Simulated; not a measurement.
# RuCH₂+ (doublet): one geometry, many settings at a displaced geometry (v2)

Aim: run RuCH₂+ (doublet) at one geometry under a spread of methods and options, and see what each costs and gives.

Computed with an electronic-structure code, Gaussian basis. Level: the settings change from run to run.

14 further runs of the same task are left out: 6 that didn't finish, 8 set aside as unsound or not needed.

## Step 1: The geometry

The geometry is a PBE0/def2-TZVP stationary point (not a proven minimum) with its atoms shifted at random (size 0.100 Å). No spin-orbit coupling is included. Elements past krypton take def2 core potentials.

4 atoms, charge 1, spin multiplicity 2.

Atoms are counted from 1 here; the program's logs count them from 0.

Bond lengths: Ru1–C2 1.774 Å, C2–H3 1.134 Å, C2–H4 1.032 Å. Angles: Ru1–C2–H3 119.5°, Ru1–C2–H4 121.6°, H3–C2–H4 115.6°.

As a file:

```xyz
4
CH2Ru
Ru    0.0180    0.0000    0.2252
C    -0.1469    0.0084   -1.5415
H    -0.0702   -0.9675   -2.1137
H     0.0129    0.8642   -2.0955
```

## Step 2: CCSD on ROHF/def2-SVP

Contents of in.yaml:

```yaml
crystal:
  periodic: [false, false, false]
  atoms:
    - {symbol: Ru, position_ang: [0.018023, 0.000031, 0.225157]}
    - {symbol: C, position_ang: [-0.146851, 0.008405, -1.541455]}
    - {symbol: H, position_ang: [-0.070231, -0.967474, -2.113738]}
    - {symbol: H, position_ang: [0.012878, 0.864167, -2.095524]}
basis:
  gaussian: {orbitals: def2-SVP}
total_charge: 1
magnetization: {spin_polarized: false, initial_magnetization: 1}
correlation: {method: ccsd, electrons: outside_noble_gas, diis_vectors: 2}
scf: {lower_state_search: light}
```

Started as:

```
dft run in.yaml --threads 1 --pin off --events-out ev --progress --plain --max-ram 2393MiB
```

The program printed:

```text
Functional definition: HF
  name "HF"
  cite "Fock, Z. Phys. 61, 126 (1930) doi:10.1007/BF01340294"
  parent pbe
  exchange = exact_x
  correlation = 0
582 factors; integrals over basis functions are off by at most 1.2e-3 eV
mean field evaluation 1: about -3604.5717 eV, gradient 4.7e1 eV
mean field evaluation 2: about -3604.6776 eV, gradient 4.7e1 eV
mean field evaluation 4: about -3610.5926 eV, gradient 8.4e0 eV
mean field evaluation 8: about -3610.8259 eV, gradient 1.3e0 eV
mean field evaluation 16: about -3611.6704 eV, gradient 4.8e0 eV
mean field evaluation 32: about -3611.7427 eV, gradient 2.0e-8 eV
mean field evaluation 64: about -3610.9268 eV, gradient 8.3e-1 eV
mean field evaluation 96: about -3610.8290 eV, gradient 3.1e-4 eV
mean field evaluation 128: about -3611.7387 eV, gradient 3.8e-2 eV
mean field evaluation 160: about -3611.7424 eV, gradient 4.9e-1 eV
mean field evaluation 192: about -3607.5465 eV, gradient 6.2e0 eV
mean field evaluation 224: about -3611.7250 eV, gradient 1.6e-2 eV
mean field evaluation 256: about -3603.8888 eV, gradient 3.1e1 eV
mean field evaluation 288: about -3609.8165 eV, gradient 1.1e0 eV
mean field evaluation 320: about -3605.1361 eV, gradient 3.6e1 eV
mean field evaluation 352: about -3605.5614 eV, gradient 3.4e1 eV
mean field evaluation 384: about -3609.8445 eV, gradient 6.9e0 eV
mean field evaluation 416: about -3608.9743 eV, gradient 8.8e-2 eV
mean field evaluation 448: about -3609.5631 eV, gradient 3.3e-1 eV
mean field evaluation 480: about -3609.6544 eV, gradient 1.3e0 eV
mean field evaluation 512: about -3609.8607 eV, gradient 1.2e0 eV
mean field evaluation 544: about -3609.7085 eV, gradient 2.9e0 eV
mean field evaluation 576: about -3611.7249 eV, gradient 3.3e-2 eV
mean field evaluation 608: about -3610.4643 eV, gradient 9.3e-1 eV
mean field evaluation 640: about -3610.7553 eV, gradient 2.6e0 eV
mean field evaluation 672: about -3610.8290 eV, gradient 1.7e-3 eV
mean field evaluation 704: about -3609.6097 eV, gradient 1.6e0 eV
mean field evaluation 736: about -3607.8028 eV, gradient 1.1e1 eV
mean field evaluation 768: about -3609.5087 eV, gradient 1.5e0 eV
mean field evaluation 800: about -3603.8888 eV, gradient 3.1e1 eV
mean field evaluation 832: about -3610.4249 eV, gradient 4.1e-1 eV
mean field evaluation 864: about -3609.1817 eV, gradient 5.9e-1 eV
mean field -3611.74268292 eV, -132.7290954703 hartree, gradient 2.0e-8 eV, S^2 0.750000; 22 other end points of the search recorded, 0 dependent functions left out
mean field evaluation 896: about -3610.6262 eV, gradient 6.7e0 eV
mean field evaluation 928: about -3510.8924 eV, gradient 1.0e2 eV
mean field evaluation 960: about -3611.7742 eV, gradient 8.0e0 eV
mean field evaluation 992: about -3611.4068 eV, gradient 1.7e0 eV
mean field evaluation 1024: about -3610.9003 eV, gradient 3.6e-1 eV
mean field evaluation 1056: about -3610.8758 eV, gradient 5.9e-2 eV
mean field evaluation 1088: about -3604.8386 eV, gradient 2.2e1 eV
mean field evaluation 1120: about -3612.5677 eV, gradient 1.5e-1 eV
mean field evaluation 1152: about -3612.4776 eV, gradient 4.5e-1 eV
mean field evaluation 1184: about -3612.5616 eV, gradient 1.5e0 eV
mean field evaluation 1216: about -3607.4942 eV, gradient 3.0e1 eV
mean field evaluation 1248: about -3611.2055 eV, gradient 2.8e0 eV
mean field evaluation 1280: about -3612.4293 eV, gradient 1.9e0 eV
determinant -3611.74268292 eV, -132.7290954703 hartree, with singles and doubles -3620.88212805 eV, -133.0649638838 hartree
determinant -3611.72499712 eV, -132.7284455291 hartree, with singles and doubles -3620.85695568 eV, -133.0640388161 hartree
determinant -3610.82897742 eV, -132.6955174125 hartree, with singles and doubles -3620.28499488 eV, -133.0430196444 hartree
determinant -3610.42515118 eV, -132.6806770718 hartree, with singles and doubles -3619.13476906 eV, -133.0007496253 hartree
determinant -3610.36685578 eV, -132.6785347552 hartree, with singles and doubles -3619.08315218 eV, -132.9988527399 hartree
determinant -3609.78808824 eV, -132.6572654405 hartree, with singles and doubles -3618.13925123 eV, -132.9641650199 hartree
determinant -3609.28070411 eV, -132.6386194176 hartree, with singles and doubles -3617.94455690 eV, -132.9570101352 hartree
determinant -3608.97479065 eV, -132.6273773056 hartree, with singles and doubles -3617.68837891 eV, -132.9475957676 hartree
determinant -3611.74268292 eV, -132.7290954703 hartree, with singles and doubles -3620.89044201 eV, -133.0652694163 hartree
determinant -3611.72499712 eV, -132.7284455291 hartree, with singles and doubles -3620.86578105 eV, -133.0643631427 hartree
unrestricted determinant -3612.57122882 eV, -132.7595439705 hartree, S^2 1.8003
5 core orbitals not correlated: weight in the atoms' cores, before any rotation towards them, 0.998 or more for the frozen orbitals, at most 0.001 for the correlated occupied ones
reference -3611.74268292 eV, -132.7290954703 hartree; 7, 6 occupied and 43, 44 virtual orbitals, 582 factors
second order -8.59328499 eV of doubles, -0.00825632 eV of singles
cycle   1  -9.14776127 eV  change   -2.2e-6 eV  update   8.6e-6
WARN: the results are in doubt because among natural orbitals full CI differs from the method by -0.100 eV
Total energy: -3620.89044419 eV, -133.0652694964 hartree
In doubt: among natural orbitals full CI differs from the method by -0.100 eV
```

Run time: 24 s. Hardware: 1 thread of Arm Neoverse V2, shared host.

From the report: correlation -9.1478 eV; T1 0.056; largest double amplitude 0.11. Mind the lines of doubt at the end of the log.

## Step 3: BCCD/def2-SVP

in.yaml, as its differences from that of step 2:

```diff
@@ -10,4 +10,4 @@
 total_charge: 1
-magnetization: {spin_polarized: false, initial_magnetization: 1}
-correlation: {method: ccsd, electrons: outside_noble_gas, diis_vectors: 2}
-scf: {lower_state_search: light}
+magnetization: {spin_polarized: true, initial_magnetization: 1}
+hamiltonian: {xc: {name: B3LYP}}
+correlation: {method: bccd, electrons: outside_noble_gas}
```

The command is unchanged.

The program printed:

```text
Functional definition: B3LYP
  name "B3LYP"
  cite "Stephens, Devlin, Chabalowski & Frisch, J. Phys. Chem. 98, 11623 (1994) doi:10.1021/j100096a001"
  cite "Becke, Phys. Rev. A 38, 3098 (1988) doi:10.1103/PhysRevA.38.3098"
  cite "Lee, Yang & Parr, Phys. Rev. B 37, 785 (1988) doi:10.1103/PhysRevB.37.785"
  cite "Vosko, Wilk & Nusair, Can. J. Phys. 58, 1200 (1980) doi:10.1139/p80-159"
  parameter a0 = 0.2
  parameter ax = 0.72
  parameter ac = 0.81
  exchange = (1 - a0 - ax)*slater_x + ax*b88_x + a0*exact_x
  correlation = (1 - ac)*vwn_rpa_c + ac*lyp_c
582 factors; integrals over basis functions are off by at most 1.2e-3 eV
mean field evaluation 1: about -3632.4757 eV, gradient 4.0e1 eV
mean field evaluation 2: about -3632.5803 eV, gradient 4.0e1 eV
mean field evaluation 4: about -3639.7413 eV, gradient 1.3e1 eV
mean field evaluation 8: about -3640.4839 eV, gradient 9.1e-1 eV
mean field evaluation 16: about -3640.4946 eV, gradient 1.8e-2 eV
mean field evaluation 32: about -3640.5004 eV, gradient 1.4e-8 eV
mean field evaluation 64: about -3640.5002 eV, gradient 6.4e-2 eV
mean field evaluation 96: about -3640.4971 eV, gradient 1.8e-6 eV
mean field -3640.50038656 eV, -133.7859215864 hartree, gradient 1.9e-8 eV, S^2 0.916051; 6 other end points of the search recorded, 0 dependent functions left out
5 core orbitals not correlated: weight in the atoms' cores, before any rotation towards them, 0.998 or more for the frozen orbitals, at most 0.001 for the correlated occupied ones
reference -3611.35113544 eV, -132.7147063658 hartree; 7, 6 occupied and 43, 44 virtual orbitals, 582 factors
second order -9.69719158 eV of doubles, -0.27802640 eV of singles
cycle   1  -8.86183391 eV  change     1.1e0 eV  update   1.4e-1
cycle   2  -9.32926313 eV  change   -4.7e-1 eV  update   6.0e-2
cycle   3  -9.41715707 eV  change   -8.8e-2 eV  update   2.8e-2
cycle   4  -9.46676473 eV  change   -5.0e-2 eV  update   1.7e-2
cycle   5  -9.47595795 eV  change   -9.2e-3 eV  update   9.0e-3
cycle   6  -9.47728917 eV  change   -1.3e-3 eV  update   5.4e-3
cycle   7  -9.47870896 eV  change   -1.4e-3 eV  update   3.7e-3
cycle   8  -9.48216708 eV  change   -3.5e-3 eV  update   2.4e-3
cycle   9  -9.48336354 eV  change   -1.2e-3 eV  update   1.6e-3
cycle  10  -9.48301654 eV  change    3.5e-4 eV  update   1.2e-3
cycle  11  -9.48366941 eV  change   -6.5e-4 eV  update   1.1e-3
cycle  12  -9.48358271 eV  change    8.7e-5 eV  update   9.8e-4
cycle  13  -9.48393683 eV  change   -3.5e-4 eV  update   9.3e-4
cycle  14  -9.48426896 eV  change   -3.3e-4 eV  update   8.7e-4
cycle  15  -9.48460921 eV  change   -3.4e-4 eV  update   7.7e-4
cycle  16  -9.48533831 eV  change   -7.3e-4 eV  update   6.5e-4
cycle  17  -9.48557687 eV  change   -2.4e-4 eV  update   5.4e-4
cycle  18  -9.48520314 eV  change    3.7e-4 eV  update   4.5e-4
cycle  19  -9.48530375 eV  change   -1.0e-4 eV  update   3.8e-4
cycle  20  -9.48493694 eV  change    3.7e-4 eV  update   3.4e-4
cycle  21  -9.48477689 eV  change    1.6e-4 eV  update   3.1e-4
cycle  22  -9.48513251 eV  change   -3.6e-4 eV  update   2.7e-4
cycle  23  -9.48481369 eV  change    3.2e-4 eV  update   2.2e-4
cycle  24  -9.48514257 eV  change   -3.3e-4 eV  update   1.7e-4
cycle  25  -9.48495617 eV  change    1.9e-4 eV  update   1.3e-4
cycle  26  -9.48510850 eV  change   -1.5e-4 eV  update   8.5e-5
cycle  27  -9.48510446 eV  change    4.0e-6 eV  update   6.3e-5
cycle  28  -9.48505651 eV  change    4.8e-5 eV  update   4.1e-5
cycle  29  -9.48504302 eV  change    1.3e-5 eV  update   3.0e-5
cycle  30  -9.48503215 eV  change    1.1e-5 eV  update   2.5e-5
cycle  31  -9.48503267 eV  change   -5.2e-7 eV  update   2.2e-5
cycle  32  -9.48504832 eV  change   -1.6e-5 eV  update   2.0e-5
cycle  33  -9.48505053 eV  change   -2.2e-6 eV  update   1.8e-5
cycle  34  -9.48505587 eV  change   -5.3e-6 eV  update   1.6e-5
WARN: the results are in doubt because among natural orbitals full CI differs from the method by -0.104 eV
Total energy: -3620.83619131 eV, -133.0632757397 hartree
In doubt: among natural orbitals full CI differs from the method by -0.104 eV
```

It took 23 s on 1 thread of Arm Neoverse V2, shared host.

From the report: ⟨S²⟩ of the determinant 0.916 (pure doublet: 0.75); correlation -9.4851 eV; largest double amplitude 0.12. The program marks this result as in doubt; its last lines say why.

(Continued in part 2 of 2.)
